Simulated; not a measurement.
# Ta: response to strain

Ta is deformed so: equal xx and yy strain of -2 %. What stress and forces result, by LAPW, PAW and all-electron datasets made for the crystal?

Program: an electronic-structure code. Level of theory: DFT PBE, scalar-relativistic. These are calculated values, not measurements.

**1. The structure to begin with**

Symmetry: Im-3m, No. 229, cubic system. The conventional cell has a = 3.303 Å, b = 3.303 Å, c = 3.303 Å, α = 90.00°, β = 90.00°, γ = 90.00°. Ta (site symmetry m-3m) is surrounded by 8 Ta at 2.86 Å.

Structure file:

```
Ta
1.0
    -1.65128    1.65128    1.65128
     1.65128   -1.65128    1.65128
     1.65128    1.65128   -1.65128
Ta
1
Direct
  0.00000 0.00000 0.00000
```

**2. After the deformation**

Space group Im-3m before, I4/mmm after.

**3. All-electron LAPW**

File input.yaml:

```yaml
crystal:
  lattice:
    - [-1.6182544, 1.6182544, 1.65128]
    - [1.6182544, -1.6182544, 1.65128]
    - [1.6182544, 1.6182544, -1.65128]
  atoms:
    - { symbol: Ta, position: [0.0, 0.0, 0.0] }
kpoints:
  mp_grid: { grid: [17, 17, 17] }
  band_path:
    path:
      - [0.0, 0.0, 0.0]
      - [0.0, 0.0, 0.5]
      - [0.25, 0.25, 0.25]
      - [0.0, 0.5, 0.0]
      - [0.0, 0.0, 0.0]
      - [0.5, 0.5, -0.5]
      - [0.4901, 0.5099, -0.4901]
      - [-0.4901, 0.4901, 0.4901]
      - [0.0, 0.0, 0.0]
    npoints: 5
scf:
  occupations: { method: fermi_dirac, width: 0.08 }
hamiltonian:
  xc: pbe
  pseudopotentials: { kind: all_electron, lapw: { basis_error: 0.0005 } }
output:
  forces: true
  stress: true
  eigenvalues: true
```

Command:

```bash
> dft run input.yaml --threads 1 --pin off --max-ram 3072MiB --backend cpu --events-out ev --progress --plain --runs-dir out
```

The log of the run, cut to the lines that bear on the results:

```text
LAPW: plane waves up to 8.771 Å⁻¹, error target 5.0e-4 eV per atom; small_component_spin mean_spin; Ta in spheres of 1.411 Å, 43 of its electrons in bands, Dirac shells []
[...]
Pseudopotentials: kind: all_electron
Pseudopotential: Ta, LAPW, valence charge 43, Koelling and Harmon's equation, gaussian nucleus
Functional definition: PBE
[...]
Crystal: 1 atoms, lattice volume = 17.297 Å³
Basis set: ecut = 293.1350930377857 eV, 201 PW (Γ), exchange–correlation at level 2
Bands: 26, of which v1, the nominal top of the filled ones, is band 22 counted from 1 (21 counted from 0)
Symmetry: 16 space group operations
Space group: I4/mmm (ITA 139), of the structure as read, at distance tolerance 2.6e-5 Å
k-points: 405 of 4913
[...]
SCF iter   1: F=—  HF=-424569.214020 eV  |F-HF|=—  |Δ(HF+E_count)|=         —  Δρ=2.59e-2  dr2=7.40e-2  ethr=1.71e-4  ⟨swp⟩=2.9  Hψ=65585  notcnv=0
[...]
the basis was enlarged: its passes take 719.9 KiB over the memory plan, 1 of 1 planned eigensolver slots
[...]
SCF iter   8: F=-424569.082692 eV  HF=-424569.082692 eV  |F-HF|=2.44e-9  |Δ(HF+E_count)|=   7.63e-8  Δρ=6.84e-6  dr2=4.07e-9  ethr=7.42e-10  ⟨swp⟩=2.5  Hψ=31739  notcnv=0
[...]
NSCF: frozen V_eff on 41 k-points
SCF converged after 8 iterations
Free energy (F): -424569.082692 eV
[...]
E sigma→0 (E₀):  -424569.069469 eV
Entropy (-TS):   -0.026445 eV (-26.445 meV/atom)
Fermi energy:    25.929983 eV
[...]
--- Forces (eV/Å), atoms counted from 1 ---
  atom   1  Ta    -0.00000000     0.00000000    -0.00000000
[...]
--- Stress (GPa, compression-positive) ---
       12.909857       0.000000      -0.000000
        0.000000      12.909857      -0.000000
       -0.000000      -0.000000      10.413476
  P = ⅓ Tr σ = 12.0777 GPa (120.777 kbar)
--- Band table (eV; the first three rows and the last of 405) ---
  k-point 0: bands = ["-368.3358", "-368.3351", "-368.3351", "-189.8980", "-189.8955", "-189.8797", "-189.8786", "-189.8786", "-41.0740", "-6.9614", "-6.9579", "-6.9579", "7.1900", "7.1904", "7.1904", "7.2474", "7.2531", "7.2531", "7.3061", "17.8805", "26.5742", "26.5742", "26.8390", [...]
[...]
```

It took 37 s on 1 thread of Intel Xeon Platinum 8488C (Sapphire Rapids), shared host; peak memory 0.72 GiB.

In short: pressure 12.08 GPa; no gap.

**4. Frozen-core PAW**

File input.yaml:

```yaml
crystal:
  lattice:
    - [-1.6182544, 1.6182544, 1.65128]
    - [1.6182544, -1.6182544, 1.65128]
    - [1.6182544, 1.6182544, -1.65128]
  atoms:
    - { symbol: Ta, position: [0.0, 0.0, 0.0] }
kpoints:
  mp_grid: { grid: [17, 17, 17] }
scf:
  occupations: { method: fermi_dirac, width: 0.08 }
hamiltonian:
  xc: pbe
  pseudopotentials: { kind: paw }
output:
  forces: true
  stress: true
  eigenvalues: true
  efg: { contact_densities: true }
```

Command:

```bash
> dft run input.yaml --threads 1 --pin off --max-ram 3072MiB --backend cpu --events-out ev --progress --plain --runs-dir out
```

The log of the run, cut to the lines that bear on the results:

```text
Ta: output.efg is read without spin–orbit coupling, which moves field gradients at and beside such atoms by some per cent and up to a factor of two; PAW files take it under magnetization.noncollinear and magnetization.spin_orbit
[...]
Pseudopotentials: kind: paw
Pseudopotential: Ta, paw, valence charge 13, recommended cutoff 420 eV (normal)
[... 1 set-up line as earlier in the session ...]
[...]
Crystal: 1 atoms, lattice volume = 17.297 Å³
Basis set: ecut = 420 eV, 337 PW (Γ), exchange–correlation on 40×40×40 points (8 copies of the dense FFT grid, shifted against one another)
Bands: 11, of which v1, the nominal top of the filled ones, is band 7 counted from 1 (6 counted from 0)
[... 2 set-up lines as earlier in the session ...]
k-points: 405 of 4913
[...]
SCF converged after 6 iterations
Free energy (F): -9932.227464 eV
[...]
E sigma→0 (E₀):  -9932.214279 eV
Entropy (-TS):   -0.026370 eV (-26.370 meV/atom)
Fermi energy:    19.512049 eV
[...]
--- Forces (eV/Å), atoms counted from 1 ---
  atom   1  Ta    -0.00000000     0.00000000     0.00000000
[...]
--- Stress (GPa, compression-positive) ---
       13.059342      -0.000000      -0.000000
       -0.000000      13.059342      -0.000000
        0.000000       0.000000      10.564289
  P = ⅓ Tr σ = 12.2277 GPa (122.277 kbar)
--- PAW observables at the nuclei: V_zz in 10²¹ V/m², potentials from the cell's mean, atoms counted from 1 ---
  atom   1  Ta V_zz =    +1.662319   η = 0.0000   by run symmetry: allowed
            electrostatic potential = -14503.008808 V   contact ρ = 8154568.258630 e/Å³
--- Band table (eV; the first three rows and the last of 405) ---
  k-point 0: bands = ["-47.4567", "-13.3514", "-13.3477", "-13.3477", "11.4635", "20.1619", "20.1619", "20.4273", "23.4766", "23.8457", "34.0589"]
[...]
```

It took 4.5 s on 1 thread of Intel Xeon Platinum 8488C (Sapphire Rapids), shared host; peak memory 0.45 GiB.

Result: pressure 12.23 GPa; no gap; Vzz Ta 1.66 (η = 0.00) (10²¹ V/m²).

**5. All-electron PAW on datasets made for the crystal**

input.yaml, as its differences from that of step 4:

```diff
@@ -13,3 +13,3 @@
   xc: pbe
-  pseudopotentials: { kind: paw }
+  pseudopotentials: { kind: all_electron, datasets: crystal }
 output:
```

Command:

```bash
> dft run input.yaml --threads 1 --pin off --max-ram 3072MiB --backend cpu --events-out ev --progress --plain --runs-dir out
```

The log of the run, cut to the lines that bear on the results:

```text
[...]
Ta: output.efg is read without spin–orbit coupling, which moves field gradients at and beside such atoms by some per cent and up to a factor of two; PAW files take it under magnetization.noncollinear and magnetization.spin_orbit
[...]
[... 1 set-up line as earlier in the session ...]
Pseudopotential: Ta, paw, valence charge 27, recommended cutoff 240 eV (normal), Koelling and Harmon's equation, gaussian nucleus
[... 1 set-up line as earlier in the session ...]
[...]
Crystal: 1 atoms, lattice volume = 17.297 Å³
Basis set: ecut = 240 eV, 141 PW (Γ), exchange–correlation on 30×30×30 points (8 copies of the dense FFT grid, shifted against one another)
Bands: 11, of which v1, the nominal top of the filled ones, is band 7 counted from 1 (6 counted from 0)
[... 2 set-up lines as earlier in the session ...]
k-points: 405 of 4913
[...]
Fermi energy:    25.930016 eV
[...]
  The terms above E_closure are by the made datasets' own strengths, without shells solved beside the bands.
--- Forces (eV/Å), atoms counted from 1 ---
  atom   1  Ta    -0.00000000     0.00000000     0.00000000
[...]
--- Stress (GPa, compression-positive) ---
       12.911698       0.000000      -0.000000
        0.000000      12.911698      -0.000000
        0.000000       0.000000      10.416261
  P = ⅓ Tr σ = 12.0799 GPa (120.799 kbar)
  It holds what live shells' own plane waves past their cutoff add
--- PAW observables at the nuclei: V_zz in 10²¹ V/m², potentials from the cell's mean, atoms counted from 1 ---
  atom   1  Ta V_zz =    +1.586968   η = 0.0000   by run symmetry: allowed
            electrostatic potential = -14502.833355 V   contact ρ = 8150709.574773 e/Å³
--- Band table (eV; the first three rows and the last of 405) ---
  k-point 0: bands = ["-41.0739", "-6.9613", "-6.9579", "-6.9579", "17.8805", "26.5743", "26.5743", "26.8391", "29.8869"]
[...]
```

Run time: 25 s. Hardware: 1 thread of Intel Xeon Platinum 8488C (Sapphire Rapids), shared host; peak memory 0.84 GiB.

Result: pressure 12.08 GPa; no gap; Vzz Ta 1.59 (η = 0.00) (10²¹ V/m²).

**6. Stress and forces compared**

Stress (GPa, compression positive):

| method | xx | yy | zz | yz | xz | xy |
| --- | --- | --- | --- | --- | --- | --- |
| LAPW | 12.91 | 12.91 | 10.41 | 0.00 | 0.00 | 0.00 |
| PAW | 13.06 | 13.06 | 10.56 | 0.00 | 0.00 | 0.00 |
| crystal datasets | 12.91 | 12.91 | 10.42 | 0.00 | 0.00 | 0.00 |

| method | pressure (GPa) | Vzz Ta (10²¹ V/m²) | SCF cycles, all passes |
| --- | --- | --- | --- |
| LAPW | 12.08 | – | 8 |
| PAW | 12.23 | 1.66 | 6 |
| crystal datasets | 12.08 | 1.59 | 7 |

**7. Summary of results**

| quantity | value |
| --- | --- |
| pressure | LAPW 12.08, PAW 12.23, crystal datasets 12.08 GPa |
| largest shear or deviatoric stress (LAPW) | 1.66 GPa |

The largest part of the stress beyond the pressure is 1.66 GPa in size, in the zz component. No run of the undeformed cell stands beside it, so the pressure holds what the given cell had before the change. PAW: stress within 0.15 GPa of LAPW. Crystal datasets: stress within 0.01 GPa of LAPW. Spin-orbit coupling is left out, though the cell holds Ta; in elements this heavy it can shift bands and gaps by tenths of an eV.
